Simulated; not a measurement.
# NaI: how the settings move a relaxation

Question: which choices in the input matter for NaI?

Computed with an electronic-structure code (reference: DFT, r2SCAN, PAW with the program's default frozen-core files, scalar-relativistic; relaxation of cell and atoms, unless a step's input says otherwise).

**1. The system as given**

It takes space group Fm-3m (No. 225, cubic). The conventional cell has a = 6.473 Å, b = 6.473 Å, c = 6.473 Å, α = 90.00°, β = 90.00°, γ = 90.00°. Na (site symmetry m-3m) has 6 I at 3.24 Å as nearest neighbours. Around I (site symmetry m-3m) lie 6 Na at 3.24 Å.

Coordinates:

```cif
data_structure
_symmetry_space_group_name_H-M 'Fm-3m'
_symmetry_Int_Tables_number 225
_cell_length_a 6.4728
_cell_length_b 6.4728
_cell_length_c 6.4728
_cell_angle_alpha 90.000
_cell_angle_beta 90.000
_cell_angle_gamma 90.000
_cell_volume 271.19
loop_
_atom_site_label
_atom_site_type_symbol
_atom_site_symmetry_multiplicity
_atom_site_Wyckoff_symbol
_atom_site_fract_x
_atom_site_fract_y
_atom_site_fract_z
_atom_site_occupancy
Na1 Na 4 a 0.00000 0.00000 0.00000 1
I1 I 4 b 0.50000 0.00000 0.00000 1
```

**2. Reference**

Input file input.yaml:

```yaml
crystal:
  lattice:
    - [0.0, 3.2364, 3.2364]
    - [3.2364, 0.0, 3.2364]
    - [3.2364, 3.2364, 0.0]
  atoms:
    - { symbol: Na, position: [0.0, 0.0, 0.0] }
    - { symbol: I, position: [0.5, 0.5, 0.5] }
kpoints:
  mp_grid: { grid: [10, 10, 10] }
scf:
  occupations: { method: fermi_dirac, width: 0.1 }
hamiltonian:
  xc: r2scan
  pseudopotentials: { kind: paw }
relax:
  f_tol: 0.002
  max_steps: 80
  cell: {}
output:
  forces: true
  stress: true
```

Launch:

```console
$ dft run input.yaml --threads 1 --pin off --max-ram 3072MiB --backend cpu --events-out ev --progress --plain --runs-dir out
```

Excerpt of the output:

```text
[...]
Basis set: ecut = 500 eV, 1759 PW (Γ), exchange–correlation on 144×144×144 points (64 copies of the dense FFT grid, shifted against one another)
[...]
k-points: 47 of 1000
[...]
SCF iter   1: F=—  HF=-9019.601915 eV  |F-HF|=—  |Δ(HF+E_count)|=         —  Δρ=5.21e-3  dr2=8.93e-3  dr2_τ=5.55e-4  ethr=1.77e-3  ⟨swp⟩=5.9  Hψ=4253  notcnv=0
preconditioner: auto → none  [insulator: Δε(μ)=4.407 eV  Ē_g=11.360 eV  σ=0.100 eV  W_gap=1.00  n_scr=14 (ndim 8)  ℏωp=12.8 eV  f_vac=0.072  D(μ)=0.00/eV (n_scr^D=0)  ε∞_Penn≈2.3]
SCF iter   2: F=—  HF=-9019.604564 eV  |F-HF|=—  |Δ(HF+E_count)|=   2.65e-3  Δρ=1.09e-3  dr2=4.82e-4  dr2_τ=1.92e-4  ethr=3.43e-5  ⟨swp⟩=2.0  Hψ=1974  notcnv=0
[...]
relax step   1: F+E_penalty+E_count = -9019.60491823 eV  Δ(F+E_penalty+E_count) = +0.000e0 eV  max|allowed force component| = 1.369e-28 eV/Å  Δτ_max = 0.0000 Å  P = -0.094 GPa  Ω = 67.798 Å³  (6 SCF iters, dr2 threshold 1.00e-7 eV, accepted)
[...]
relax step   2: F+E_penalty+E_count = -9019.60502320 eV  Δ(F+E_penalty+E_count) = -1.050e-4 eV  max|allowed force component| = 1.489e-29 eV/Å  Δτ_max = 0.0000 Å  P = -0.046 GPa  Ω = 67.607 Å³  energy of the carried Pulay correction = +2.079e-5 eV  (5 SCF iters
[...]
SCF iter   3: F=—  HF=-9019.605005 eV  |F-HF|=—  |Δ(HF+E_count)|=  4.69e-10  Δρ=7.74e-7  dr2=1.06e-10  dr2_τ=2.04e-11  ethr=1.94e-12  ⟨swp⟩=2.0  Hψ=1024  notcnv=0
SCF iter   4: F=-9019.605005 eV  HF=-9019.605005 eV  |F-HF|=0.00e0  |Δ(HF+E_count)|=  2.15e-10  Δρ=1.38e-7  dr2=7.00e-12  dr2_τ=5.88e-13  ethr=1.00e-12  ⟨swp⟩=4.4  Hψ=3506  notcnv=0
[...]
relax step   3: F+E_penalty+E_count = -9019.60500528 eV  Δ(F+E_penalty+E_count) = +1.792e-5 eV  max|allowed force component| = 2.173e-29 eV/Å  Δτ_max = 0.0000 Å  P = -0.047 GPa  Ω = 67.607 Å³  stress off target by 4.68e-2 GPa  SCF on the basis re-selected at t
[...]
SCF converged after 4 iterations
Free energy (F): -9019.605005 eV
[...]
E sigma→0 (E₀):  -9019.605005 eV
Fermi energy:    5.156768 eV
[...]
  P = ⅓ Tr σ = -0.0468 GPa (-0.468 kbar)
--- Relaxed structure (2 steps of the walk, 2 accepted, 1 SCFs on fresh bases) ---
[...]
```

Wall time 9.3 s (1 thread of Intel Xeon 6975P-C (Granite Rapids), shared host); peak memory 0.65 GiB.

**3. A run with other settings**

input.yaml, as its differences from that of step 2:

```diff
@@ -9,7 +9,7 @@
 kpoints:
-  mp_grid: { grid: [10, 10, 10] }
+  mp_grid: { grid: [8, 8, 8] }
 scf:
-  occupations: { method: fermi_dirac, width: 0.1 }
+  occupations: { method: fixed }
 hamiltonian:
-  xc: r2scan
+  xc: rpbe
   pseudopotentials: { kind: paw }
```

Launch:

```console
$ dft run input.yaml --threads 1 --pin off --max-ram 3072MiB --backend cpu --events-out ev --progress --plain --runs-dir out
```

What it wrote, cut to the lines that bear on the results:

```text
[...]
Pseudopotentials: kind: paw
Pseudopotential: Na, paw, valence charge 9, recommended cutoff 420 eV (normal), Na.paw
Pseudopotential: I, paw, valence charge 17, recommended cutoff 420 eV (normal), I.paw
Functional definition: RPBE
[...]
Crystal: 2 atoms, lattice volume = 67.798 Å³
Basis set: ecut = 420 eV, 1363 PW (Γ), exchange–correlation on 64×64×64 points (8 copies of the dense FFT grid, shifted against one another)
Bands: 17, of which v1, the nominal top of the filled ones, is band 13 counted from 1 (12 counted from 0)
Symmetry: 48 space group operations
Space group: Fm-3m (ITA 225), of the structure as read, at distance tolerance 4.1e-5 Å
k-points: 29 of 512
[...]
SCF iter   1: F=—  HF=-9013.699902 eV  |F-HF|=—  |Δ(HF+E_count)|=         —  Δρ=2.48e-3  dr2=6.29e-3  ethr=1.77e-3  ⟨swp⟩=5.0  Hψ=2179  notcnv=0  defer=52
[...]
relax step   1: F+E_penalty+E_count = -9013.69967161 eV  Δ(F+E_penalty+E_count) = +0.000e0 eV  max|allowed force component| = 1.374e-28 eV/Å  Δτ_max = 0.0000 Å  P = +1.638 GPa  Ω = 67.798 Å³  (6 SCF iters, dr2 threshold 1.00e-7 eV, accepted)
[...]
relax step   4: F+E_penalty+E_count = -9013.73399908 eV  Δ(F+E_penalty+E_count) = -2.017e-4 eV  max|allowed force component| = 2.426e-29 eV/Å  Δτ_max = 0.0000 Å  P = +0.010 GPa  Ω = 75.230 Å³  energy of the carried Pulay correction = -4.605e-4 eV  (5 SCF iters, dr2 threshold 3.27e-8 eV, accepted)
[...]
relax step   5: F+E_penalty+E_count = -9013.73434219 eV  Δ(F+E_penalty+E_count) = -3.431e-4 eV  max|allowed force component| = 1.381e-29 eV/Å  Δτ_max = 0.0000 Å  P = +0.007 GPa  Ω = 75.230 Å³  stress off target by 6.95e-3 GPa  SCF on the basis re-selected at this cell (its energy is not [...]
SCF converged after 9 iterations
Free energy (F): -9013.734342 eV
[...]
E sigma→0 (E₀):  -9013.734342 eV
Fermi energy:    2.249267 eV
[...]
--- Forces (eV/Å), atoms counted from 1 ---
  atom   1  Na    -0.00000000     0.00000000     0.00000000
  atom   2  I      0.00000000    -0.00000000     0.00000000
[...]
--- Stress (GPa, compression-positive) ---
        0.006946      -0.000000      -0.000000
       -0.000000       0.006946      -0.000000
       -0.000000      -0.000000       0.006946
  P = ⅓ Tr σ = 0.0069 GPa (0.069 kbar)
--- Relaxed structure (4 steps of the walk, 4 accepted, 1 SCFs on fresh bases) ---
  F+E_penalty+E_count = -9013.73434219 eV   max|allowed force component| = 1.381e-29 eV/Å   (the final SCF, on the basis selected at the relaxed cell)
  cell:  # Å, volume = 75.2301 Å³
    - [2.929838918914965e-34, 3.350584689034836, 3.350584689034836]
    - [3.350584689034836, -1.5795653301976327e-33, 3.350584689034836]
    - [3.350584689034836, 3.350584689034836, -8.789516756744892e-34]
  atoms:
    - { symbol: Na, position: [-1.2397583891966195e-34, 1.19016805362808e-34, 4.959033556737586e-35] }
    - { symbol: I, position: [0.5, 0.5, 0.5] }
```

Wall time 4.1 s (1 thread of Intel Xeon 6975P-C (Granite Rapids), shared host); peak memory 0.41 GiB.

**4. A look at that input**

The run converged and reported no error. Convergence says nothing about whether the input makes sense.

Fixed occupations are right only where a gap separates filled from empty bands at every k-point. This system has one (3.65 eV on the mesh), so they are sound here.

The occupations need no remedy; a run with other occupations serves as a check.

Total energies don't compare across a change of functional; the gap on the mesh goes from 4.44 to 3.65 eV and the final volume goes from 67.61 to 75.23 Å³. The k-point mesh and smearing changed too. Cost: 30 SCF cycles against 15, 4.1 s against 9.3 s.

**5. Comparison**

| run | ending | energy change | pressure (GPa) | gap (eV) | force (eV/Å) | cycles | time |
| --- | --- | --- | --- | --- | --- | --- | --- |
| reference | converged | - | 0.0 | 4.44 | 0.00 | 15 | 9.3 s |
| 1: mp_grid.grid [8, 8, 8], occupations.method fixed, xc rpbe | converged | not comparable | 0.0 | 3.65 | 0.00 | 30 | 4.1 s |

After a change of functional the difference of the totals has no physical meaning; the gap on the mesh goes from 4.44 to 3.65 eV and the final volume goes from 67.61 to 75.23 Å³. The k-point mesh and smearing changed too. Cost: 30 SCF cycles against 15, 4.1 s against 9.3 s. The gap of the reference lacks spin-orbit coupling, though the cell holds I.
